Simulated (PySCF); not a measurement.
# From one method to the next for SnF

Starting from one script, swap the method and compare what comes out for SnF.

The runs use PySCF 2.14.0; method and basis as typed in the scripts.

5 further runs of the same task are left out: 1 for a known fault of the program, 4 that didn't finish.

### 1 The system as given

SnF: 2 atoms, charge 0, spin multiplicity 2.

Bond lengths: Sn1–F2 1.965 Å.

### 2 The base run

input.py reads:

```python
from pyscf import gto, scf, mp

mol = gto.M(
    atom='Sn 0 0 0; F 0 0 1.965',
    basis='def2-svpd',
    ecp={'Sn': 'def2-svpd'},
    charge=0,
    spin=1,
    verbose=4,
)
mf = scf.UHF(mol)
mf.kernel()
mp.MP2(mf).kernel()
mf.dip_moment()
print('orbital energies (hartree):', [e[max(0, n-3):n+3].round(4) for e, n in zip(mf.mo_energy, mol.nelec)])
```

Run with:

```sh
$ python input.py
```

What it wrote:

```text
PySCF version 2.14.0

[INPUT] verbose = 4
[INPUT] num. atoms = 2
[INPUT] num. electrons = 31
[INPUT] charge = 0
[INPUT] spin (= nelec alpha-beta = 2S) = 1
[INPUT] symmetry False subgroup None
[INPUT] Mole.unit = angstrom
[INPUT] Symbol           X                Y                Z      unit          X                Y                Z       unit  Magmom
[INPUT]  1 Sn     0.000000000000   0.000000000000   0.000000000000 AA    0.000000000000   0.000000000000   0.000000000000 Bohr   0.0
[INPUT]  2 F      0.000000000000   0.000000000000   1.965000000000 AA    0.000000000000   0.000000000000   3.713311834770 Bohr   0.0

nuclear repulsion = 53.3216731614046
number of shells = 21
number of NR pGTOs = 100
number of NR cGTOs = 55
basis = def2-svpd
ecp = {'Sn': 'def2-svpd'}

******** <class 'pyscf.scf.uhf.UHF'> ********
method = UHF
initial guess = minao
damping factor = 0
level_shift factor = 0
DIIS = <class 'pyscf.scf.diis.CDIIS'>
diis_start_cycle = 1
diis_space = 8
diis_damp = 0
SCF conv_tol = 1e-09
SCF conv_tol_grad = None
SCF max_cycles = 50
direct_scf = True
direct_scf_tol = 1e-13
number electrons alpha = 16  beta = 15
Set gradient conv threshold to 3.16228e-05
init E= -289.107315383078

[... the frontier-level lines of each cycle are left out ...]

cycle= 1 E= -312.375816754728  delta_E= -23.3  |g|= 0.958  |ddm|= 4.68
cycle= 2 E= -312.717271378289  delta_E= -0.341  |g|= 0.303  |ddm|= 2.85
cycle= 3 E= -312.737198239262  delta_E= -0.0199  |g|= 0.0512  |ddm|= 0.265
cycle= 4 E= -312.738263205689  delta_E= -0.00106  |g|= 0.027  |ddm|= 0.0724
cycle= 5 E= -312.738582615604  delta_E= -0.000319  |g|= 0.00477  |ddm|= 0.0268
cycle= 6 E= -312.73862828051  delta_E= -4.57e-05  |g|= 0.00118  |ddm|= 0.0221
cycle= 7 E= -312.738632086495  delta_E= -3.81e-06  |g|= 0.000531  |ddm|= 0.00518
cycle= 8 E= -312.738633077198  delta_E= -9.91e-07  |g|= 0.000229  |ddm|= 0.00265
cycle= 9 E= -312.738633279166  delta_E= -2.02e-07  |g|= 7.56e-05  |ddm|= 0.00143
cycle= 10 E= -312.738633295719  delta_E= -1.66e-08  |g|= 2.63e-05  |ddm|= 0.00045
cycle= 11 E= -312.738633296939  delta_E= -1.22e-09  |g|= 1.07e-05  |ddm|= 8.1e-05
cycle= 12 E= -312.738633297162  delta_E= -2.23e-10  |g|= 3.99e-06  |ddm|= 2.85e-05
Extra cycle  E= -312.738633297185  delta_E= -2.3e-11  |g|= 2.47e-06  |ddm|= 8.35e-06
converged SCF energy = -312.738633297185  <S^2> = 0.76517988  2S+1 = 2.0151227

******** <class 'pyscf.mp.ump2.UMP2'> ********
nocc = (np.int64(16), np.int64(15)), nmo = (55, 55)
E(UMP2) = -313.037687697494  E_corr = -0.299054400309251
E(SCS-UMP2) = -313.025569687783  E_corr = -0.286936390598257
E_corr(same-spin) = -0.0829948728148203
E_corr(oppo-spin) = -0.216059527494431
Dipole moment(X, Y, Z, Debye): -0.00000, -0.00000, -3.11386
orbital energies (hartree): [array([-0.5794, -0.477 , -0.2688, -0.0109,  0.067 ,  0.0697]), array([-0.5785, -0.575 , -0.4287,  0.002 ,  0.0434,  0.0745])]
```

Wall time 1 s (1 thread, shared host).

In short: E(SCF) = -312.738633 Eh, 12 cycles, E(MP2) − E(SCF) = -0.29905 Eh, ⟨S²⟩ = 0.765, μ = 3.11 D (of the SCF density).

The bond length is a typed value, not an optimised one.

### 3 Pbe (UKS)

Edit 1 changes functional: none (Hartree–Fock) → pbe; SCF type: UHF → UKS; step after the SCF: mp2 → analyze.

Changes to input.py since step 2:

```diff
@@ -1,2 +1,2 @@
-from pyscf import gto, scf, mp
+from pyscf import gto, dft
 
@@ -10,5 +10,5 @@
 )
-mf = scf.UHF(mol)
+mf = dft.UKS(mol, xc='pbe')
 mf.kernel()
-mp.MP2(mf).kernel()
+mf.mulliken_pop()
 mf.dip_moment()
```

Run with:

```sh
$ python input.py
```

What it wrote:

```text
[... 20 set-up lines left out, the same as in an earlier log ...]
******** <class 'pyscf.dft.uks.UKS'> ********
method = UKS
[... 13 set-up lines left out, the same as in an earlier log ...]
XC library pyscf.dft.libxc version 7.0.0
    S. Lehtola, C. Steigemann, M. J.T. Oliveira, and M. A.L. Marques.,  SoftwareX 7, 1–5 (2018)
XC functionals = pbe
    J. P. Perdew, K. Burke, and M. Ernzerhof.,  Phys. Rev. Lett. 77, 3865 (1996)
    J. P. Perdew, K. Burke, and M. Ernzerhof.,  Phys. Rev. Lett. 78, 1396 (1997)
    J. P. Perdew, K. Burke, and M. Ernzerhof.,  Phys. Rev. Lett. 77, 3865 (1996)
    J. P. Perdew, K. Burke, and M. Ernzerhof.,  Phys. Rev. Lett. 78, 1396 (1997)
radial grids:
    Treutler-Ahlrichs [JCP 102, 346 (1995); DOI:10.1063/1.469408] (M4) radial grids
[... 1 set-up line left out, the same as in an earlier log ...]
becke partition: Becke, JCP 88, 2547 (1988); DOI:10.1063/1.454033
pruning grids: <function nwchem_prune>
grids dens level: 3
symmetrized grids: False
atomic radii adjust function: <function treutler_atomic_radii_adjust>
small_rho_cutoff = 0
[... 1 set-up line left out, the same as in an earlier log ...]
tot grids = 36224
init E= -291.435955790016

[... the frontier-level lines of each cycle are left out ...]

cycle= 1 E= -313.010969288808  delta_E= -21.6  |g|= 1.73  |ddm|= 5.96
cycle= 2 E= -312.747917357892  delta_E= 0.263  |g|= 1.91  |ddm|= 5.55
cycle= 3 E= -313.843725011309  delta_E= -1.1  |g|= 0.653  |ddm|= 2.21
cycle= 4 E= -313.906782480891  delta_E= -0.0631  |g|= 0.463  |ddm|= 0.66
cycle= 5 E= -313.988871551489  delta_E= -0.0821  |g|= 0.0506  |ddm|= 0.386
cycle= 6 E= -313.989871808823  delta_E= -0.001  |g|= 0.00575  |ddm|= 0.0394
cycle= 7 E= -313.989889342852  delta_E= -1.75e-05  |g|= 0.000438  |ddm|= 0.00709
cycle= 8 E= -313.989889422296  delta_E= -7.94e-08  |g|= 4.16e-05  |ddm|= 0.000449
cycle= 9 E= -313.989889423496  delta_E= -1.2e-09  |g|= 1.2e-05  |ddm|= 0.000121
cycle= 10 E= -313.989889423578  delta_E= -8.17e-11  |g|= 8.95e-06  |ddm|= 3.75e-05
Extra cycle  E= -313.989889423309  delta_E= 2.69e-10  |g|= 2.79e-05  |ddm|= 3.78e-05
converged SCF energy = -313.989889423309  <S^2> = 0.75203621  2S+1 = 2.0020352
 ** Mulliken pop       alpha | beta **
pop of  0 Sn 4s        0.80011 | 0.80009
pop of  0 Sn 5s        0.21861 | 0.21899
pop of  0 Sn 6s        0.71359 | 0.73110
pop of  0 Sn 7s        0.24850 | 0.22039
pop of  0 Sn 8s        0.01851 | 0.03108
pop of  0 Sn 4px       0.53244 | 0.54914
pop of  0 Sn 4py       0.54691 | 0.54908
pop of  0 Sn 4pz       0.54400 | 0.54426
pop of  0 Sn 5px       0.47156 | 0.44997
pop of  0 Sn 5py       0.45228 | 0.44963
pop of  0 Sn 5pz       0.45650 | 0.45638
pop of  0 Sn 6px       0.44133 | 0.02464
pop of  0 Sn 6py       0.08243 | 0.02951
pop of  0 Sn 6pz       0.13431 | 0.12916
pop of  0 Sn 7px       0.47016 | 0.00189
pop of  0 Sn 7py       0.06212 | 0.00381
pop of  0 Sn 7pz       0.02011 | 0.01670
pop of  0 Sn 4dxy      0.96791 | 0.97085
pop of  0 Sn 4dyz      0.96984 | 0.97066
pop of  0 Sn 4dz^2     0.97060 | 0.97190
pop of  0 Sn 4dxz      0.96960 | 0.97187
pop of  0 Sn 4dx2-y2    0.96798 | 0.97088
pop of  0 Sn 5dxy      0.03267 | 0.02992
pop of  0 Sn 5dyz      0.03848 | 0.03693
pop of  0 Sn 5dz^2     0.03850 | 0.03441
pop of  0 Sn 5dxz      0.04091 | 0.03524
pop of  0 Sn 5dx2-y2    0.03260 | 0.03007
pop of  0 Sn 6dxy     -0.00053 | -0.00043
pop of  0 Sn 6dyz     -0.00360 | -0.00432
pop of  0 Sn 6dz^2    -0.00136 | -0.00107
pop of  0 Sn 6dxz     -0.00110 | -0.00458
pop of  0 Sn 6dx2-y2   -0.00053 | -0.00041
pop of  1 F 1s        0.99465 | 0.99465
pop of  1 F 2s        0.57023 | 0.56905
pop of  1 F 3s        0.40062 | 0.40137
pop of  1 F 4s        0.02672 | 0.02649
pop of  1 F 2px       0.58757 | 0.55646
pop of  1 F 2py       0.55389 | 0.55254
pop of  1 F 2pz       0.52175 | 0.52563
pop of  1 F 3px       0.35016 | 0.34772
pop of  1 F 3py       0.34373 | 0.34525
pop of  1 F 3pz       0.31226 | 0.31624
pop of  1 F 4px       0.03207 | 0.06482
pop of  1 F 4py       0.05880 | 0.06397
pop of  1 F 4pz       0.01026 | 0.01139
pop of  1 F 3dxy      0.00000 | 0.00000
pop of  1 F 3dyz      0.00025 | 0.00024
pop of  1 F 3dz^2     0.00059 | 0.00059
pop of  1 F 3dxz      0.00031 | 0.00023
pop of  1 F 3dx2-y2    0.00000 | 0.00000
pop of  1 F 4dxy     -0.00004 | -0.00002
pop of  1 F 4dyz      0.00210 | 0.00271
pop of  1 F 4dz^2     0.00091 | 0.00038
pop of  1 F 4dxz     -0.00226 | 0.00260
pop of  1 F 4dx2-y2   -0.00004 | -0.00002
In total            16.00000 | 15.00000
 ** Mulliken atomic charges   ( Nelec_alpha | Nelec_beta ) **
charge of  0Sn =      0.54684  (    11.23546     10.21770 )
charge of  1F =     -0.54684  (     4.76454      4.78230 )
Dipole moment(X, Y, Z, Debye):  0.00000,  0.00000, -2.67868
orbital energies (hartree): [array([-0.3229, -0.3111, -0.1442, -0.14  , -0.0571,  0.0013]), array([-0.3243, -0.3164, -0.3008, -0.1275, -0.0985, -0.0455])]
```

Wall time 2.4 s (1 thread, shared host).

Outcome: E(SCF) = -313.989889 Eh, 10 cycles, ⟨S²⟩ = 0.752, μ = 2.68 D.

### 4 Lc_wpbe (UKS)

Edit 2 changes functional: none (Hartree–Fock) → lc_wpbe; SCF type: UHF → UKS; step after the SCF: mp2 → analyze.

Changes to input.py since step 2:

```diff
@@ -1,2 +1,2 @@
-from pyscf import gto, scf, mp
+from pyscf import gto, dft
 
@@ -10,5 +10,5 @@
 )
-mf = scf.UHF(mol)
+mf = dft.UKS(mol, xc='lc_wpbe')
 mf.kernel()
-mp.MP2(mf).kernel()
+mf.mulliken_pop()
 mf.dip_moment()
```

Run with:

```sh
$ python input.py
```

What it wrote:

```text
[... 37 set-up lines left out, the same as in an earlier log ...]
XC functionals = lc_wpbe
    O. A. Vydrov and G. E. Scuseria.,  J. Chem. Phys. 125, 234109 (2006)
[... 11 set-up lines left out, the same as in an earlier log ...]
init E= -291.016150709002

[... the frontier-level lines of each cycle are left out ...]

cycle= 1 E= -313.555229522719  delta_E= -22.5  |g|= 1.26  |ddm|= 5.04
cycle= 2 E= -313.981191152593  delta_E= -0.426  |g|= 0.553  |ddm|= 3.39
cycle= 3 E= -314.05264901759  delta_E= -0.0715  |g|= 0.0419  |ddm|= 0.568
cycle= 4 E= -314.053234115527  delta_E= -0.000585  |g|= 0.0418  |ddm|= 0.0893
cycle= 5 E= -314.053854283748  delta_E= -0.00062  |g|= 0.00448  |ddm|= 0.0304
cycle= 6 E= -314.053889407344  delta_E= -3.51e-05  |g|= 0.00095  |ddm|= 0.0184
cycle= 7 E= -314.053890984572  delta_E= -1.58e-06  |g|= 0.000275  |ddm|= 0.0038
cycle= 8 E= -314.053891142643  delta_E= -1.58e-07  |g|= 7.53e-05  |ddm|= 0.0012
cycle= 9 E= -314.053891172745  delta_E= -3.01e-08  |g|= 2.78e-05  |ddm|= 0.000277
cycle= 10 E= -314.053891175394  delta_E= -2.65e-09  |g|= 8.43e-06  |ddm|= 0.000139
cycle= 11 E= -314.053891175673  delta_E= -2.79e-10  |g|= 2.79e-06  |ddm|= 4.95e-05
Extra cycle  E= -314.053891175691  delta_E= -1.81e-11  |g|= 1.76e-06  |ddm|= 8.82e-06
converged SCF energy = -314.053891175691  <S^2> = 0.75718965  2S+1 = 2.0071768
 ** Mulliken pop       alpha | beta **
pop of  0 Sn 4s        0.80005 | 0.79992
pop of  0 Sn 5s        0.21750 | 0.21838
pop of  0 Sn 6s        0.67592 | 0.71602
pop of  0 Sn 7s        0.28615 | 0.22882
pop of  0 Sn 8s        0.01013 | 0.02302
pop of  0 Sn 4px       0.52953 | 0.54900
pop of  0 Sn 4py       0.54853 | 0.54898
pop of  0 Sn 4pz       0.54386 | 0.54382
pop of  0 Sn 5px       0.47495 | 0.44836
pop of  0 Sn 5py       0.44824 | 0.44782
pop of  0 Sn 5pz       0.45510 | 0.45540
pop of  0 Sn 6px       0.51763 | 0.01919
pop of  0 Sn 6py       0.03362 | 0.02374
pop of  0 Sn 6pz       0.12940 | 0.13231
pop of  0 Sn 7px       0.48535 | -0.00207
pop of  0 Sn 7py       0.00834 | -0.00069
pop of  0 Sn 7pz       0.01622 | 0.01670
pop of  0 Sn 4dxy      0.96883 | 0.97284
pop of  0 Sn 4dyz      0.97200 | 0.97245
pop of  0 Sn 4dz^2     0.97234 | 0.97360
pop of  0 Sn 4dxz      0.97060 | 0.97394
pop of  0 Sn 4dx2-y2    0.96903 | 0.97295
pop of  0 Sn 5dxy      0.03161 | 0.02761
pop of  0 Sn 5dyz      0.03648 | 0.03556
pop of  0 Sn 5dz^2     0.04026 | 0.03404
pop of  0 Sn 5dxz      0.03873 | 0.03323
pop of  0 Sn 5dx2-y2    0.03205 | 0.02826
pop of  0 Sn 6dxy     -0.00033 | -0.00039
pop of  0 Sn 6dyz     -0.00446 | -0.00471
pop of  0 Sn 6dz^2    -0.00126 | -0.00160
pop of  0 Sn 6dxz     -0.00271 | -0.00495
pop of  0 Sn 6dx2-y2    0.00013 | -0.00032
pop of  1 F 1s        0.99456 | 0.99456
pop of  1 F 2s        0.55915 | 0.55784
pop of  1 F 3s        0.40130 | 0.40188
pop of  1 F 4s        0.03603 | 0.03666
pop of  1 F 2px       0.59100 | 0.56162
pop of  1 F 2py       0.55649 | 0.55730
pop of  1 F 2pz       0.52696 | 0.52834
pop of  1 F 3px       0.35580 | 0.35506
pop of  1 F 3py       0.35148 | 0.35284
pop of  1 F 3pz       0.32260 | 0.32550
pop of  1 F 4px       0.02597 | 0.06364
pop of  1 F 4py       0.06222 | 0.06355
pop of  1 F 4pz       0.01086 | 0.01299
pop of  1 F 3dxy      0.00000 | 0.00000
pop of  1 F 3dyz      0.00026 | 0.00026
pop of  1 F 3dz^2     0.00059 | 0.00059
pop of  1 F 3dxz      0.00031 | 0.00025
pop of  1 F 3dx2-y2    0.00000 | 0.00000
pop of  1 F 4dxy     -0.00003 | -0.00000
pop of  1 F 4dyz      0.00284 | 0.00291
pop of  1 F 4dz^2     0.00104 | 0.00030
pop of  1 F 4dxz     -0.00320 | 0.00272
pop of  1 F 4dx2-y2   -0.00004 | -0.00001
In total            16.00000 | 15.00000
 ** Mulliken atomic charges   ( Nelec_alpha | Nelec_beta ) **
charge of  0Sn =      0.61499  (    11.20380     10.18120 )
charge of  1F =     -0.61499  (     4.79620      4.81880 )
Dipole moment(X, Y, Z, Debye):  0.00000, -0.00000, -2.90830
orbital energies (hartree): [array([-0.4978, -0.4581, -0.2715, -0.0337,  0.0452,  0.0662]), array([-0.4972, -0.4909, -0.4354, -0.0228,  0.009 ,  0.0553])]
```

It took 4 s on 1 thread, shared host.

This run: E(SCF) = -314.053891 Eh, 11 cycles, ⟨S²⟩ = 0.757, μ = 2.91 D.

### 5 Stability test

Edit 3 changes step after the SCF: mp2 → stability.

Changes to input.py since step 2:

```diff
@@ -1,2 +1,2 @@
-from pyscf import gto, scf, mp
+from pyscf import gto, scf
 
@@ -12,3 +12,3 @@
 mf.kernel()
-mp.MP2(mf).kernel()
+mf.stability(internal=True, external=True)
 mf.dip_moment()
```

Run with:

```sh
$ python input.py
```

What it wrote:

```text
[... 36 set-up lines left out, the same as in an earlier log ...]
init E= -289.107315383078

[... the frontier-level lines of each cycle are left out ...]

cycle= 1 E= -312.375816754728  delta_E= -23.3  |g|= 0.958  |ddm|= 4.68
cycle= 2 E= -312.717271378289  delta_E= -0.341  |g|= 0.303  |ddm|= 2.85
cycle= 3 E= -312.737198239262  delta_E= -0.0199  |g|= 0.0512  |ddm|= 0.265
cycle= 4 E= -312.738263205689  delta_E= -0.00106  |g|= 0.027  |ddm|= 0.0724
cycle= 5 E= -312.738582615604  delta_E= -0.000319  |g|= 0.00477  |ddm|= 0.0268
cycle= 6 E= -312.73862828051  delta_E= -4.57e-05  |g|= 0.00118  |ddm|= 0.0221
cycle= 7 E= -312.738632086495  delta_E= -3.81e-06  |g|= 0.000531  |ddm|= 0.00518
cycle= 8 E= -312.738633077198  delta_E= -9.91e-07  |g|= 0.000229  |ddm|= 0.00265
cycle= 9 E= -312.738633279166  delta_E= -2.02e-07  |g|= 7.56e-05  |ddm|= 0.00143
cycle= 10 E= -312.738633295719  delta_E= -1.66e-08  |g|= 2.63e-05  |ddm|= 0.00045
cycle= 11 E= -312.738633296939  delta_E= -1.22e-09  |g|= 1.07e-05  |ddm|= 8.1e-05
cycle= 12 E= -312.738633297162  delta_E= -2.23e-10  |g|= 3.99e-06  |ddm|= 2.85e-05
Extra cycle  E= -312.738633297185  delta_E= -2.3e-11  |g|= 2.47e-06  |ddm|= 8.35e-06
converged SCF energy = -312.738633297185  <S^2> = 0.76517988  2S+1 = 2.0151227
uhf_internal: lowest eigs of H = [4.61343831e-07 1.31238350e-01 1.92260315e-01]
<class 'pyscf.scf.uhf.UHF'> wavefunction is stable in the internal stability analysis
uhf_real2complex: lowest eigs of H = [0.00953392 0.10890675 0.18928478]
<class 'pyscf.scf.uhf.UHF'> wavefunction is stable in the real -> complex stability analysis
uhf_external: lowest eigs of H = [-4.70005574e-03  2.69004560e-06  6.38189042e-02]
<class 'pyscf.scf.uhf.UHF'> wavefunction has an UHF/UKS -> GHF/GKS instability
Dipole moment(X, Y, Z, Debye): -0.00000, -0.00000, -3.11386
orbital energies (hartree): [array([-0.5794, -0.477 , -0.2688, -0.0109,  0.067 ,  0.0697]), array([-0.5785, -0.575 , -0.4287,  0.002 ,  0.0434,  0.0745])]
```

It took 1.9 s on 1 thread, shared host.

This run: E(SCF) = -312.738633 Eh (no change), 12 cycles, ⟨S²⟩ = 0.765, μ = 3.11 D, internal stable; real -> complex stable; UHF/UKS -> GHF/GKS unstable.

(Continued in part 2 of 2.)
